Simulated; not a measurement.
**LiCd3: single points about a listed cell**

How do energy, forces, pressure and gap of LiCd3 change under moves of single atoms, swapped elements, distortions that keep the symmetry? Each case is one self-consistent run.

Program: an electronic-structure code. Level of theory: DFT PBEsol, scalar-relativistic, plane waves, PAW. These are calculated values, not measurements.

### 1 Starting point

The structure is hexagonal, space group P-6m2 (No. 187). The conventional cell has a = 3.096 Å, b = 3.096 Å, c = 9.707 Å, α = 90.00°, β = 90.00°, γ = 120.00°. Li (site symmetry -6m2) has 6 Cd at 2.89 Å and 6 Li at 3.10 Å as nearest neighbours. Around Cd (site symmetry -6m2) lie 12 Cd at 3.10 to 3.14 Å. Cd (site symmetry 3m) is surrounded by 3 Li at 2.89 Å and 9 Cd at 3.10 to 3.14 Å.

Structure file:

```cif
data_structure
_symmetry_space_group_name_H-M 'P 1'
_symmetry_Int_Tables_number 1
_cell_length_a 3.0955
_cell_length_b 3.0955
_cell_length_c 9.7066
_cell_angle_alpha 90.000
_cell_angle_beta 90.000
_cell_angle_gamma 120.000
_cell_volume 80.55
loop_
_atom_site_label
_atom_site_type_symbol
_atom_site_fract_x
_atom_site_fract_y
_atom_site_fract_z
_atom_site_occupancy
Li1 Li 0.00000 0.00000 0.00000 1
Cd1 Cd 0.00000 0.00000 0.50000 1
Cd2 Cd 0.66667 0.33333 0.23452 1
Cd3 Cd 0.66667 0.33333 0.76548 1
```

The structure comes from the Materials Project (structure only).

### 2 A single atom displaced

The change: atom 1 (Li) moved by 0.04 Å.

input.yaml

```yaml
crystal:
  lattice:
    - [3.0955340004, 0.0, 0.0]
    - [-1.5477670002, 2.6808110827, 0.0]
    - [0.0, 0.0, 9.70663393]
  atoms:
    - { symbol: Li, position: [0.0083929823, 0.0167859646, 0.0] }
    - { symbol: Cd, position: [0.0, 0.0, 0.5] }
    - { symbol: Cd, position: [0.66666667, 0.33333333, 0.23451793] }
    - { symbol: Cd, position: [0.66666667, 0.33333333, 0.76548207] }
basis:
  ecutwfc: 420
kpoints:
  mp_grid: { grid: [15, 15, 4] }
hamiltonian:
  xc: pbesol
scf:
  occupations: { method: gaussian, width: 0.1 }
output:
  forces: true
  stress: true
  eigenvalues: true
  populations: true
```

Launch:

```console
dft run input.yaml --threads 1 --pin off --max-ram 1331MiB --backend cpu --events-out ev --progress --plain --runs-dir out
```

Output, shortened:

```text
Warning: RAYON_NUM_THREADS=1 ignored (pool sized by the plan → 1); use --threads N
[...]
Pseudopotentials: kind: paw
Pseudopotential: Li, paw, valence charge 3, recommended cutoff 420 eV (normal), Li.paw
Pseudopotential: Cd, paw, valence charge 20, recommended cutoff 420 eV (normal), Cd.paw
Functional definition: PBEsol
[...]
Crystal: 4 atoms, lattice volume = 80.551 Å³
Basis set: ecut = 420 eV, 1569 PW (Γ), exchange–correlation on 48×48×144 points (8 copies of the dense FFT grid, shifted against one another)
Bands: 38, of which v1, the nominal top of the filled ones, is band 32 counted from 1 (31 counted from 0)
Symmetry: 4 space group operations
Space group: Amm2 (ITA 38), of the structure as read, at distance tolerance 4.3e-5 Å
k-points: 192 of 900 (time reversal used)
[...]
SCF iter   1: F=—  HF=-24755.645644 eV  |F-HF|=—  |Δ(HF+E_count)|=         —  Δρ=5.48e-3  dr2=3.03e-2  ethr=1.77e-3  ⟨swp⟩=6.4  Hψ=26577  notcnv=0  defer=18
[...]
SCF iter   7: F=-24755.637740 eV  HF=-24755.637740 eV  |F-HF|=8.75e-9  |Δ(HF+E_count)|=   4.83e-8  Δρ=5.36e-6  dr2=3.14e-8  ethr=1.59e-10  ⟨swp⟩=8.2  Hψ=26989  notcnv=0
[...]
SCF converged after 7 iterations
Free energy (F): -24755.637740 eV
[...]
E sigma→0 (E₀):  -24755.634860 eV
Entropy (-TS):   -0.005760 eV (-1.440 meV/atom)
Fermi energy:    11.949428 eV
[...]
--- Forces (eV/Å), atoms counted from 1 ---
  atom   1  Li     0.00000000    -0.03697416    -0.00000000
  atom   2  Cd     0.00000000     0.00356988     0.00000000
  atom   3  Cd    -0.00000000     0.01670237     0.05058589
  atom   4  Cd    -0.00000000     0.01670237    -0.05058589
[...]
--- Stress (GPa, compression-positive) ---
       -1.572959      -0.000000       0.000000
       -0.000000      -1.782535      -0.000000
        0.000000      -0.000000      -1.675838
  P = ⅓ Tr σ = -1.6771 GPa (-16.771 kbar)
--- Band table (eV; the first three rows and the last of 192) ---
[...]
--- Löwdin populations: 4 sites ---
  site symbol       q [e]
     0     Li      2.9388
     1     Cd     19.5013
     2     Cd     19.4524
     3     Cd     19.4524
  spilling = 0.026269 (of n_electrons = 63.000000)
```

Wall time 58 s (1 thread of an Arm CPU, shared host); peak memory 0.6 GiB.

By site:

| atom | Löwdin electrons |
| --- | --- |
| Li1 | 2.94 |
| Cd2 | 19.50 |
| Cd3 | 19.45 |
| Cd4 | 19.45 |

The Löwdin counts miss 1.66 of the 63 electrons, which the atomic orbitals do not span, so they are no charges.

### 3 A change within the space group

The change: strain xx, yy, zz, yz, xz, xy = +2.0, +2.0, -7.0, +0.0, +0.0, +0.0 %; atoms moved by 0.15 Å root mean square, at most 0.21 Å.

input.yaml

```yaml
crystal:
  lattice:
    - [3.1568565289, 0.0, 0.0]
    - [-1.5784282645, 2.7339179502, 0.0]
    - [0.0, 0.0, 9.0253252945]
  atoms:
    - { symbol: Li, position: [0.0, 0.0, 0.0] }
    - { symbol: Cd, position: [0.0, 0.0, 0.5] }
    - { symbol: Cd, position: [0.66666667, 0.33333333, 0.2126635945] }
    - { symbol: Cd, position: [0.66666667, 0.33333333, 0.7873364055] }
basis:
  ecutwfc: 420
kpoints:
  mp_grid: { grid: [15, 15, 6] }
hamiltonian:
  xc: pbesol
scf:
  occupations: { method: gaussian, width: 0.1 }
output:
  forces: true
  stress: true
  eigenvalues: true
  populations: true
```

Launch:

```console
dft run input.yaml --threads 1 --pin off --max-ram 1331MiB --backend cpu --events-out ev --progress --plain --runs-dir out
```

Output, shortened:

```text
Warning: RAYON_NUM_THREADS=1 ignored (pool sized by the plan → 1); use --threads N
[...]
[... 4 set-up lines as earlier in the session ...]
[...]
Crystal: 4 atoms, lattice volume = 77.894 Å³
Basis set: ecut = 420 eV, 1507 PW (Γ), exchange–correlation on 48×48×128 points (8 copies of the dense FFT grid, shifted against one another)
Bands: 38, of which v1, the nominal top of the filled ones, is band 32 counted from 1 (31 counted from 0)
Symmetry: 12 space group operations
Space group: P-6m2 (ITA 187), of the structure as read, at distance tolerance 4.3e-5 Å
k-points: 108 of 1350 (time reversal used)
[...]
SCF converged after 7 iterations
Free energy (F): -24755.430849 eV
[...]
E sigma→0 (E₀):  -24755.427243 eV
Entropy (-TS):   -0.007212 eV (-1.803 meV/atom)
Fermi energy:    12.412564 eV
[...]
--- Forces (eV/Å), atoms counted from 1 ---
  atom   1  Li    -0.00000000    -0.00000000     0.00000000
  atom   2  Cd    -0.00000000    -0.00000000     0.00000000
  atom   3  Cd     0.00000000     0.00000000     0.72842858
  atom   4  Cd     0.00000000     0.00000000    -0.72842858
[...]
--- Stress (GPa, compression-positive) ---
       -1.594671      -0.000000       0.000000
       -0.000000      -1.594671       0.000000
        0.000000       0.000000       2.451721
  P = ⅓ Tr σ = -0.2459 GPa (-2.459 kbar)
--- Band table (eV; the first three rows and the last of 108) ---
[...]
--- Löwdin populations: 4 sites ---
  site symbol       q [e]
     0     Li      2.9780
     1     Cd     19.5165
     2     Cd     19.4487
     3     Cd     19.4487
  spilling = 0.025524 (of n_electrons = 63.000000)
```

Wall time 30 s (1 thread of an Arm CPU, shared host); peak memory 0.45 GiB.

Per atom:

| atom | Löwdin electrons |
| --- | --- |
| Li1 | 2.98 |
| Cd2 | 19.52 |
| Cd3 | 19.45 |
| Cd4 | 19.45 |

The Löwdin counts miss 1.61 of the 63 electrons, which the atomic orbitals do not span, so they are no charges.

### 4 Changed: mp_grid.grid [10, 10, 4], preconditioner ldos

input.yaml, as its differences from that of step 3:

```diff
@@ -13,3 +13,3 @@
 kpoints:
-  mp_grid: { grid: [15, 15, 6] }
+  mp_grid: { grid: [10, 10, 4] }
 hamiltonian:
@@ -18,6 +18,6 @@
   occupations: { method: gaussian, width: 0.1 }
+  mixing: { preconditioner: ldos }
 output:
   forces: true
+  eigenvalues: true
   stress: true
-  eigenvalues: true
-  populations: true
```

Launch:

```console
dft run input.yaml --threads 1 --pin off --max-ram 1331MiB --backend cpu --events-out ev --progress --plain --runs-dir out
```

Output, shortened:

```text
Warning: RAYON_NUM_THREADS=1 ignored (pool sized by the plan → 1); use --threads N
[...]
[... 4 set-up lines as earlier in the session ...]
[...]
Crystal: 4 atoms, lattice volume = 77.894 Å³
Basis set: ecut = 420 eV, 1507 PW (Γ), exchange–correlation on 48×48×128 points (8 copies of the dense FFT grid, shifted against one another)
Bands: 38, of which v1, the nominal top of the filled ones, is band 32 counted from 1 (31 counted from 0)
[... 2 set-up lines as earlier in the session ...]
k-points: 42 of 400 (time reversal used)
[...]
SCF iter   1: F=—  HF=-24755.449245 eV  |F-HF|=—  |Δ(HF+E_count)|=         —  Δρ=5.52e-3  dr2=2.24e-2  ethr=1.77e-3  ⟨swp⟩=6.6  Hψ=5902  notcnv=0  defer=4
[...]
SCF iter   6: F=-24755.441710 eV  HF=-24755.441710 eV  |F-HF|=3.44e-8  |Δ(HF+E_count)|=   1.17e-6  Δρ=9.07e-6  dr2=7.34e-8  ethr=1.59e-10  ⟨swp⟩=7.0  Hψ=6981  notcnv=0
[...]
SCF converged after 6 iterations
Free energy (F): -24755.441710 eV
[...]
E sigma→0 (E₀):  -24755.436675 eV
Entropy (-TS):   -0.010069 eV (-2.517 meV/atom)
Fermi energy:    12.439885 eV
[...]
--- Forces (eV/Å), atoms counted from 1 ---
  atom   1  Li    -0.00000000     0.00000000     0.00000000
  atom   2  Cd    -0.00000000    -0.00000000     0.00000000
  atom   3  Cd     0.00000000    -0.00000000     0.69458961
  atom   4  Cd     0.00000000    -0.00000000    -0.69458961
[...]
--- Stress (GPa, compression-positive) ---
       -2.169160      -0.000000       0.000000
        0.000000      -2.169160       0.000000
        0.000000       0.000000       3.310341
  P = ⅓ Tr σ = -0.3427 GPa (-3.427 kbar)
--- Band table (eV; the first three rows and the last of 42) ---
[...]
```

Run time: 9.8 s. Hardware: 1 thread of an Arm CPU, shared host; peak memory 0.34 GiB.

| run | ending | energy change | pressure (GPa) | gap (eV) | force (eV/Å) | cycles | time |
| --- | --- | --- | --- | --- | --- | --- | --- |
| step 3 | converged | 0 | -0.2 | 0.00 | 0.73 | 7 | 30 s |
| variant | converged | -2.7 meV/atom | -0.3 | 0.00 | 0.69 | 6 | 9.8 s |

Changing the k-point mesh and mixing moves the energy by -2.7 meV/atom, and the largest force goes from 0.73 to 0.69 eV/Å. The energy is not variational in the mesh, so the sign tells nothing. Of the settings changed, the mesh is the one that moves energies this far. Cost: 6 SCF cycles against 7, 9.8 s against 30 s.

### 5 A distortion that keeps the symmetry

The change: strain xx, yy, zz, yz, xz, xy = +3.1, +3.1, +1.6, +0.0, +0.0, +0.0 %; atoms moved by 0.15 Å root mean square, at most 0.21 Å.

input.yaml

```yaml
crystal:
  lattice:
    - [3.1929195001, 0.0, 0.0]
    - [-1.59645975, 2.7651493994, 0.0]
    - [0.0, 0.0, 9.8664051245]
  atoms:
    - { symbol: Li, position: [0.0, 0.0, 0.0] }
    - { symbol: Cd, position: [0.0, 0.0, 0.5] }
    - { symbol: Cd, position: [0.66666667, 0.33333333, 0.2563722655] }
    - { symbol: Cd, position: [0.66666667, 0.33333333, 0.7436277345] }
basis:
  ecutwfc: 420
kpoints:
  mp_grid: { grid: [15, 15, 6] }
hamiltonian:
  xc: pbesol
scf:
  occupations: { method: gaussian, width: 0.1 }
output:
  forces: true
  stress: true
  eigenvalues: true
```

Launch:

```console
dft run input.yaml --threads 1 --pin off --max-ram 1331MiB --backend cpu --events-out ev --progress --plain --runs-dir out
```

Output, shortened:

```text
Warning: RAYON_NUM_THREADS=1 ignored (pool sized by the plan → 1); use --threads N
[...]
[... 4 set-up lines as earlier in the session ...]
[...]
Crystal: 4 atoms, lattice volume = 87.109 Å³
Basis set: ecut = 420 eV, 1737 PW (Γ), exchange–correlation on 48×48×144 points (8 copies of the dense FFT grid, shifted against one another)
Bands: 38, of which v1, the nominal top of the filled ones, is band 32 counted from 1 (31 counted from 0)
[... 1 set-up line as earlier in the session ...]
Space group: P-6m2 (ITA 187), of the structure as read, at distance tolerance 4.4e-5 Å
k-points: 108 of 1350 (time reversal used)
[...]
SCF iter   1: F=—  HF=-24755.478804 eV  |F-HF|=—  |Δ(HF+E_count)|=         —  Δρ=5.39e-3  dr2=5.44e-2  ethr=1.77e-3  ⟨swp⟩=6.6  Hψ=15119  notcnv=0  defer=10
[...]
SCF iter   7: F=-24755.467320 eV  HF=-24755.467320 eV  |F-HF|=3.50e-8  |Δ(HF+E_count)|=   1.11e-7  Δρ=8.10e-6  dr2=9.17e-8  ethr=1.59e-10  ⟨swp⟩=7.0  Hψ=17513  notcnv=0
[...]
SCF converged after 7 iterations
Free energy (F): -24755.467320 eV
[...]
E sigma→0 (E₀):  -24755.465500 eV
Entropy (-TS):   -0.003640 eV (-0.910 meV/atom)
Fermi energy:    10.785722 eV
[...]
--- Forces (eV/Å), atoms counted from 1 ---
  atom   1  Li    -0.00000000    -0.00000000     0.00000000
  atom   2  Cd    -0.00000000    -0.00000000     0.00000000
  atom   3  Cd    -0.00000000     0.00000000    -0.38220985
  atom   4  Cd     0.00000000     0.00000000     0.38220985
[...]
--- Stress (GPa, compression-positive) ---
       -3.050933       0.000000      -0.000000
       -0.000000      -3.050933       0.000000
       -0.000000       0.000000      -2.886918
  P = ⅓ Tr σ = -2.9963 GPa (-29.963 kbar)
--- Band table (eV; the first three rows and the last of 108) ---
[...]
```

Run time: 27 s. Hardware: 1 thread of an Arm CPU, shared host; peak memory 0.48 GiB.

### 6 One element swapped, cell strained: Li → Cs, first probe

What differs from the listed cell: Cs takes all sites of Li, and lengths are scaled by 1.124 as a first guess of the size; strain xx, yy, zz, yz, xz, xy = +2.2, +2.2, +2.2, +0.0, +0.0, +0.0 %.

input.yaml

```yaml
crystal:
  lattice:
    - [3.5567260692, 0.0, 0.0]
    - [-1.7783630346, 3.0802151303, 0.0]
    - [0.0, 0.0, 11.1527891274]
  atoms:
    - { symbol: Cs, position: [0.0, 0.0, 0.0] }
    - { symbol: Cd, position: [0.0, 0.0, 0.5] }
    - { symbol: Cd, position: [0.66666667, 0.33333333, 0.23451793] }
    - { symbol: Cd, position: [0.66666667, 0.33333333, 0.76548207] }
basis:
  ecutwfc: 420
kpoints:
  mp_grid: { grid: [6, 6, 2] }
hamiltonian:
  xc: pbesol
scf:
  occupations: { method: gaussian, width: 0.1 }
output:
  forces: true
  stress: true
  eigenvalues: true
```

Launch:

```console
dft run input.yaml --threads 1 --pin off --max-ram 1331MiB --backend cpu --events-out ev --progress --plain --runs-dir out
```

Output, shortened:

```text
[...]
SCF converged after 8 iterations
Free energy (F): -30136.196316 eV
[...]
E sigma→0 (E₀):  -30136.186079 eV
Entropy (-TS):   -0.020474 eV (-5.119 meV/atom)
Fermi energy:    10.156109 eV
[...]
--- Forces (eV/Å), atoms counted from 1 ---
  atom   1  Cs    -0.00000000    -0.00000000     0.00000000
  atom   2  Cd    -0.00000000    -0.00000000     0.00000000
  atom   3  Cd    -0.00000000    -0.00000000     1.38690224
  atom   4  Cd    -0.00000000    -0.00000000    -1.38690224
[...]
--- Stress (GPa, compression-positive) ---
        0.094369       0.000000      -0.000000
        0.000000       0.094369      -0.000000
       -0.000000      -0.000000       3.783305
  P = ⅓ Tr σ = 1.3240 GPa (13.240 kbar)
--- Band table (eV; the first three rows and the last of 14) ---
[...]
```

Wall time 6.4 s (1 thread of an Arm CPU, shared host); peak memory 0.34 GiB.

### 7 One element swapped, cell strained: Li → Cs

input.yaml, as its differences from that of step 6:

```diff
@@ -13,3 +13,3 @@
 kpoints:
-  mp_grid: { grid: [6, 6, 2] }
+  mp_grid: { grid: [15, 15, 4] }
 hamiltonian:
```

Launch:

```console
dft run input.yaml --threads 1 --pin off --max-ram 1331MiB --backend cpu --events-out ev --progress --plain --runs-dir out
```

Output, shortened:

```text
Warning: RAYON_NUM_THREADS=1 ignored (pool sized by the plan → 1); use --threads N
[...]
[... 1 set-up line as earlier in the session ...]
Pseudopotential: Cs, paw, valence charge 9, recommended cutoff 420 eV (normal), Cs.paw
[... 2 set-up lines as earlier in the session ...]
[...]
Crystal: 4 atoms, lattice volume = 122.184 Å³
Basis set: ecut = 420 eV, 2347 PW (Γ), exchange–correlation on 48×48×150 points (8 copies of the dense FFT grid, shifted against one another)
Bands: 42, of which v1, the nominal top of the filled ones, is band 35 counted from 1 (34 counted from 0)
[... 1 set-up line as earlier in the session ...]
Space group: P-6m2 (ITA 187), of the structure as read, at distance tolerance 5.0e-5 Å
k-points: 81 of 900 (time reversal used)
[...]
SCF iter   1: F=—  HF=-30136.268285 eV  |F-HF|=—  |Δ(HF+E_count)|=         —  Δρ=5.11e-3  dr2=4.97e-1  ethr=1.77e-3  ⟨swp⟩=7.9  Hψ=13599  notcnv=0
[...]
SCF iter   8: F=-30136.224663 eV  HF=-30136.224663 eV  |F-HF|=5.33e-9  |Δ(HF+E_count)|=   1.98e-8  Δρ=3.99e-6  dr2=3.58e-8  ethr=1.45e-10  ⟨swp⟩=9.8  Hψ=14241  notcnv=0
[...]
SCF converged after 8 iterations
Free energy (F): -30136.224663 eV
[...]
E sigma→0 (E₀):  -30136.219382 eV
Entropy (-TS):   -0.010563 eV (-2.641 meV/atom)
Fermi energy:    10.146687 eV
[...]
--- Forces (eV/Å), atoms counted from 1 ---
  atom   1  Cs    -0.00000000    -0.00000000     0.00000000
  atom   2  Cd    -0.00000000    -0.00000000     0.00000000
  atom   3  Cd    -0.00000000    -0.00000000     1.44373311
  atom   4  Cd    -0.00000000    -0.00000000    -1.44373311
[...]
--- Stress (GPa, compression-positive) ---
        0.198412       0.000000       0.000000
       -0.000000       0.198412       0.000000
        0.000000       0.000000       3.192633
  P = ⅓ Tr σ = 1.1965 GPa (11.965 kbar)
--- Band table (eV; the first three rows and the last of 81) ---
[...]
```

It took 37 s on 1 thread of an Arm CPU, shared host; peak memory 0.53 GiB.

### 8 Summary of results

```
step                                         case  energy (meV/atom)  pressure (GPa)  largest force (eV/Å)  gap on the mesh (eV)
   2                      a single atom displaced               +0.0            -1.7                  0.05                  0.00
   3              a change within the space group             +51.9*            -0.2                  0.73                  0.00
   5         a distortion that keeps the symmetry             +42.3*            -3.0                  0.38                  0.00
   7  one element swapped, cell strained: Li → Cs                n/a             1.2                  1.44                  0.00
```

Energies are counted from step 2, with the smearing taken to zero; a star marks another k mesh, which can shift energies by itself, so starred rows don't rank against the others. Other atoms or functionals have another zero of energy (n/a). A gap of 0.00 means none on the mesh at this level.

In words: Among the distorted cells of the listed formula and level the largest force, 0.73 eV/Å, comes in step 3, shared by 2 atoms. The distorted cells of the listed formula and level show no gap on the mesh.
